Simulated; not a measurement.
# C₄H₇F₃: one molecule under many settings

How do the results and run time of C₄H₇F₃ respond when the settings are drawn wide?

Program: an electronic-structure code, Gaussian basis. Level of theory: the settings change from run to run. These are calculated values, not measurements.

### Step 1. The molecule

The geometry comes from an earlier relaxation with PBE0-D4 in a triple-zeta def2 set; it is a stationary point, not always the lowest conformer.

14 atoms, charge 0, spin multiplicity 1.

Atoms are counted from 1 here; the program's logs count them from 0.

Bond lengths: C1–C2 1.521 Å, C1–H8 1.092 Å, C1–H9 1.092 Å, C1–H10 1.090 Å, C2–C3 1.514 Å, C2–C5 1.513 Å, C2–H11 1.097 Å, C3–F4 1.387 Å, C3–H12 1.094 Å, C3–H13 1.092 Å, C5–F6 1.361 Å, C5–F7 1.359 Å, C5–H14 1.094 Å. Angles: C2–C1–H8 110.9°, C2–C1–H9 110.3°, C2–C1–H10 111.1°, H8–C1–H9 107.8°, H8–C1–H10 108.5°, H9–C1–H10 108.2°, C1–C2–C3 112.1°, C1–C2–C5 111.1°, C1–C2–H11 110.0°, C3–C2–C5 110.5°, C3–C2–H11 106.9°, C5–C2–H11 106.1°, C2–C3–F4 110.2°, C2–C3–H12 110.3°, C2–C3–H13 111.5°, F4–C3–H12 107.7°, F4–C3–H13 107.6°, H12–C3–H13 109.4° and more.

### Step 2. RPBE/cc-pVTZ-DK

Set apart from the defaults: atoms shaken by 0.15 Å, high accuracy.

in.yaml

```yaml
crystal:
  periodic: [false, false, false]
  atoms:
    - {symbol: C, position_ang: [0.143719, -1.559237, 0.091741]}
    - {symbol: C, position_ang: [-0.170382, 0.353786, -0.222934]}
    - {symbol: C, position_ang: [0.704826, 0.576165, -1.102411]}
    - {symbol: F, position_ang: [2.051073, 0.652112, -0.269044]}
    - {symbol: C, position_ang: [-0.314205, 0.792477, 0.999348]}
    - {symbol: F, position_ang: [-0.931232, 2.070543, 0.281648]}
    - {symbol: F, position_ang: [-1.691356, 0.150370, 1.678189]}
    - {symbol: H, position_ang: [0.935993, -1.609477, 0.623200]}
    - {symbol: H, position_ang: [0.013838, -2.075685, -0.618442]}
    - {symbol: H, position_ang: [-0.896067, -1.937005, 0.727848]}
    - {symbol: H, position_ang: [-1.167500, 0.231719, -0.538690]}
    - {symbol: H, position_ang: [0.818207, 0.161412, -2.063690]}
    - {symbol: H, position_ang: [0.410039, 1.757292, -1.261885]}
    - {symbol: H, position_ang: [0.392419, 0.852330, 1.625141]}
basis:
  gaussian: {orbitals: cc-pVTZ-DK}
hamiltonian: {xc: {name: RPBE}}
accuracy: high
output: {forces: true}
```

The run is started by

```bash
$ dft run in.yaml --threads 4 --pin off --events-out ev --progress --plain --max-ram 11315MiB
```

Log (excerpt; [...] marks lines left out):

```text
Functional definition: RPBE
  name "RPBE"
  cite "Hammer, Hansen & Nørskov, Phys. Rev. B 59, 7413 (1999) doi:10.1103/PhysRevB.59.7413"
  cite "Perdew, Burke & Ernzerhof, Phys. Rev. Lett. 77, 3865 (1996) doi:10.1103/PhysRevLett.77.3865"
[...]
5616 factors; integrals over basis functions are off by at most 2.1e-8 eV
[...]
mean field -12416.60310226 eV, -456.3017477324 hartree, gradient 7.1e-8 eV, S^2 0.000000; 0 other end points of the search recorded, 0 dependent functions left out
[...]
reference -12416.60310592 eV, -456.3017478668 hartree; 29, 29 occupied and 279, 279 virtual orbitals, 5616 factors
Total energy: -12416.60310592 eV, -456.3017478668 hartree
Relativity: scalar
Atom 0 at     0.143719    -1.559237     0.091741 Å, force    -7.843344     7.496395     8.677864 eV/Å
Atom 1 at    -0.170382     0.353786    -0.222934 Å, force    -5.947702   -12.991921     1.716319 eV/Å
Atom 2 at     0.704826     0.576165    -1.102411 Å, force     8.461004     8.160848    -4.694526 eV/Å
Atom 3 at     2.051073     0.652112    -0.269044 Å, force    -1.369524    -0.244559    -1.894474 eV/Å
Atom 4 at    -0.314205     0.792477     0.999348 Å, force   -10.120861     2.150571    -0.361963 eV/Å
Atom 5 at    -0.931232     2.070543     0.281648 Å, force     0.032823     1.540281     3.380515 eV/Å
Atom 6 at    -1.691356     0.150370     1.678189 Å, force     3.598309     1.751075    -1.199882 eV/Å
Atom 7 at     0.935993    -1.609477     0.623200 Å, force     5.573210    -0.581919     3.553963 eV/Å
Atom 8 at     0.013838    -2.075685    -0.618442 Å, force    -0.916980    -6.600107   -10.887875 eV/Å
Atom 9 at    -0.896067    -1.937005     0.727848 Å, force     2.920423     1.217350    -1.036169 eV/Å
Atom 10 at    -1.167500     0.231719    -0.538690 Å, force    -1.367782    -0.305542    -1.371704 eV/Å
Atom 11 at     0.818207     0.161412    -2.063690 Å, force     0.323045    -1.212244    -0.853124 eV/Å
Atom 12 at     0.410039     1.757292    -1.261885 Å, force     1.708880    -1.709891    -0.631750 eV/Å
Atom 13 at     0.392419     0.852330     1.625141 Å, force     4.948498     1.329663     5.602806 eV/Å
Dipole moment:     0.100294    -0.221020    -0.356715 e Å
```

Run time: 37 s. Hardware: 4 threads of Intel Xeon Platinum 8375C at 2.90GHz, shared host; peak memory 3 GiB.

Largest force 14.391 eV/Å, dipole 2.07 D.

### Step 3. LC-wPBE/aug-cc-pVDZ

This run has density fitting with def2-universal-jkfit, high accuracy.

in.yaml

```yaml
crystal:
  periodic: [false, false, false]
  atoms:
    - {symbol: C, position_ang: [-0.112297, -1.460700, 0.123351]}
    - {symbol: C, position_ang: [-0.323647, 0.003369, -0.231004]}
    - {symbol: C, position_ang: [0.810819, 0.556111, -1.067653]}
    - {symbol: F, position_ang: [2.009794, 0.450989, -0.379264]}
    - {symbol: C, position_ang: [-0.521493, 0.842140, 1.012657]}
    - {symbol: F, position_ang: [-0.791382, 2.131717, 0.672798]}
    - {symbol: F, position_ang: [-1.590919, 0.389065, 1.718031]}
    - {symbol: H, position_ang: [0.801533, -1.592712, 0.706116]}
    - {symbol: H, position_ang: [-0.018107, -2.059979, -0.784445]}
    - {symbol: H, position_ang: [-0.950037, -1.848483, 0.702656]}
    - {symbol: H, position_ang: [-1.240329, 0.117112, -0.822912]}
    - {symbol: H, position_ang: [0.909968, -0.013882, -1.995782]}
    - {symbol: H, position_ang: [0.656416, 1.611076, -1.304583]}
    - {symbol: H, position_ang: [0.346680, 0.844976, 1.678934]}
basis:
  gaussian: {orbitals: aug-cc-pVDZ, fitting: {mean_field: def2-universal-jkfit}}
hamiltonian: {xc: {name: LC-wPBE}}
accuracy: high
```

Launched as before.

Log (excerpt; [...] marks lines left out):

```text
Functional definition: LC-wPBE
  name "LC-wPBE"
  cite "Vydrov & Scuseria, J. Chem. Phys. 125, 234109 (2006) doi:10.1063/1.2409292"
  cite "Heyd & Scuseria, J. Chem. Phys. 120, 7274 (2004) doi:10.1063/1.1668634"
  cite "Ernzerhof & Perdew, J. Chem. Phys. 109, 3313 (1998) doi:10.1063/1.476928"
  cite "Perdew, Burke & Ernzerhof, Phys. Rev. Lett. 77, 3865 (1996) doi:10.1103/PhysRevLett.77.3865"
  parent pbe
[...]
657 factors; integrals over basis functions are off by at most 2.4e-1 eV
657 factors; integrals over basis functions are off by at most 3.0e-4 eV
[...]
mean field -12407.72102763 eV, -455.9753375101 hartree, gradient 4.0e-8 eV, S^2 0.000000; 0 other end points of the search recorded, 0 dependent functions left out
reference -12407.72102763 eV, -455.9753375102 hartree; 29, 29 occupied and 195, 195 virtual orbitals, 657 factors
Total energy: -12407.72102763 eV, -455.9753375102 hartree
```

It took 7 s on 4 threads of Intel Xeon Platinum 8375C at 2.90GHz, shared host; peak memory 0.64 GiB.

### Step 4. RPBE/cc-pVTZ

Set apart from the defaults: D4 dispersion.

in.yaml: that of step 3 with these lines changed.

```diff
@@ -18,4 +18,3 @@
 basis:
-  gaussian: {orbitals: aug-cc-pVDZ, fitting: {mean_field: def2-universal-jkfit}}
-hamiltonian: {xc: {name: LC-wPBE}}
-accuracy: high
+  gaussian: {orbitals: cc-pVTZ}
+hamiltonian: {xc: {name: RPBE}, dispersion: d4}
```

Same command.

Log:

```text
Functional definition: RPBE
  name "RPBE"
  cite "Hammer, Hansen & Nørskov, Phys. Rev. B 59, 7413 (1999) doi:10.1103/PhysRevB.59.7413"
  cite "Perdew, Burke & Ernzerhof, Phys. Rev. Lett. 77, 3865 (1996) doi:10.1103/PhysRevLett.77.3865"
  parameter kappa = 0.804
  parameter beta = 0.06672455060314922
  exchange = rpbe_x(kappa = kappa, mu = beta*pi^2/3)
  correlation = pbe_c(beta = beta)
1514 factors; their error is unknown
mean field evaluation 1: about -12406.5574 eV, gradient 6.8e1 eV
mean field evaluation 2: about -12394.6120 eV, gradient 9.4e1 eV
mean field evaluation 4: about -12416.6215 eV, gradient 6.8e0 eV
mean field evaluation 8: about -12416.6829 eV, gradient 2.1e-1 eV
mean field evaluation 16: about -12416.6251 eV, gradient 6.6e-4 eV
mean field -12416.62510142 eV, -456.3025561866 hartree, gradient 3.6e-5 eV, S^2 0.000000; 0 other end points of the search recorded, 0 dependent functions left out
reference -12416.62513909 eV, -456.3025575707 hartree; 29, 29 occupied and 279, 279 virtual orbitals, 1514 factors
Total energy: -12417.66392384 eV, -456.3407322063 hartree
```

Run time: 4.1 s. Hardware: 4 threads of Intel Xeon Platinum 8375C at 2.90GHz, shared host; peak memory 0.58 GiB.

### Step 5. B2GP-PLYP/def2-mTZVPP

Options: a grid of angular degree 11, the search for lower states set to light.

in.yaml: that of step 4 with these lines changed.

```diff
@@ -18,3 +18,5 @@
 basis:
-  gaussian: {orbitals: cc-pVTZ}
-hamiltonian: {xc: {name: RPBE}, dispersion: d4}
+  gaussian: {orbitals: def2-mTZVPP, final_grid: {core_spheres: 5, valence_spheres: 4, degree: 11}}
+hamiltonian: {xc: {name: B2GP-PLYP}}
+scf: {lower_state_search: light}
+output: {forces: true}
```

The command is unchanged.

Log (excerpt; [...] marks lines left out):

```text
Functional definition: B2GP-PLYP
  name "B2GP-PLYP"
  cite "Karton, Tarnopolsky, Lamère, Schatz & Martin, J. Phys. Chem. A 112, 12868 (2008) doi:10.1021/jp801805p"
  cite "Becke, Phys. Rev. A 38, 3098 (1988) doi:10.1103/PhysRevA.38.3098"
  cite "Lee, Yang & Parr, Phys. Rev. B 37, 785 (1988) doi:10.1103/PhysRevB.37.785"
[...]
1665 factors; integrals over basis functions are off by at most 1.1e-3 eV
[...]
mean field -12391.65865808 eV, -455.3850563165 hartree, gradient 3.0e-6 eV, S^2 0.000000; 0 other end points of the search recorded, 0 dependent functions left out
7 core orbitals not correlated: weight in the atoms' cores, before any rotation towards them, 1.000 or more for the frozen orbitals, at most 0.000 for the correlated occupied ones
reference -12391.65875407 eV, -455.3850598441 hartree; 22, 22 occupied and 154, 154 virtual orbitals, 1665 factors
[...]
Atom 4 at    -0.521493     0.842140     1.012657 Å, force     0.562903    -0.136024     0.058981 eV/Å
Atom 5 at    -0.791382     2.131717     0.672798 Å, force    -0.082889     0.339679    -0.138920 eV/Å
Atom 6 at    -1.590919     0.389065     1.718031 Å, force    -0.328168    -0.121220     0.205501 eV/Å
Atom 7 at     0.801533    -1.592712     0.706116 Å, force    -0.070423    -0.023464    -0.032040 eV/Å
Atom 8 at    -0.018107    -2.059979    -0.784445 Å, force    -0.023604     0.086684     0.088444 eV/Å
Atom 9 at    -0.950037    -1.848483     0.702656 Å, force     0.081275     0.090889    -0.066509 eV/Å
Atom 10 at    -1.240329     0.117112    -0.822912 Å, force     0.077907     0.011381     0.140613 eV/Å
Atom 11 at     0.909968    -0.013882    -1.995782 Å, force     0.017158     0.102809     0.098150 eV/Å
Atom 12 at     0.656416     1.611076    -1.304583 Å, force     0.029885    -0.130750     0.015256 eV/Å
Atom 13 at     0.346680     0.844976     1.678934 Å, force    -0.170953    -0.047091    -0.087307 eV/Å
Dipole moment:     0.006038    -0.265371    -0.319867 e Å
```

Wall time 11 s (4 threads of Intel Xeon Platinum 8375C at 2.90GHz, shared host); peak memory 0.65 GiB.

Largest force 0.582 eV/Å, dipole 2.00 D.

### Step 6. RPA/aug-cc-pVDZ

Options: charge -1, multiplicity 2, correlated electrons set to outside_noble_gas.

in.yaml: that of step 5 with these lines changed.

```diff
@@ -18,5 +18,6 @@
 basis:
-  gaussian: {orbitals: def2-mTZVPP, final_grid: {core_spheres: 5, valence_spheres: 4, degree: 11}}
-hamiltonian: {xc: {name: B2GP-PLYP}}
-scf: {lower_state_search: light}
-output: {forces: true}
+  gaussian: {orbitals: aug-cc-pVDZ}
+total_charge: -1
+magnetization: {spin_polarized: true, initial_magnetization: 1}
+hamiltonian: {xc: {name: PBE0}}
+correlation: {method: rpa, electrons: outside_noble_gas}
```

The command is unchanged.

Log (excerpt; [...] marks lines left out):

```text
Functional definition: PBE0
  name "PBE0"
  cite "Adamo & Barone, J. Chem. Phys. 110, 6158 (1999) doi:10.1063/1.478522"
  cite "Perdew, Burke & Ernzerhof, Phys. Rev. Lett. 77, 3865 (1996) doi:10.1103/PhysRevLett.77.3865"
  parent pbe
[...]
2168 factors; integrals over basis functions are off by at most 6.3e-4 eV
[...]
mean field -12401.31887677 eV, -455.7400628055 hartree, gradient 7.1e-6 eV, S^2 0.750044; 12 other end points of the search recorded, 0 dependent functions left out
7 core orbitals not correlated: weight in the atoms' cores, before any rotation towards them, 1.000 or more for the frozen orbitals, at most 0.000 for the correlated occupied ones
reference -12350.05465462 eV, -453.8561373895 hartree; 23, 22 occupied and 194, 195 virtual orbitals, 2168 factors
Total energy: -12396.41148916 eV, -455.5597196372 hartree
```

Run time: 90 s. Hardware: 4 threads of Intel Xeon Platinum 8375C at 2.90GHz, shared host; peak memory 1.3 GiB.

⟨S²⟩ 0.750.

[end of part 1 of 2]
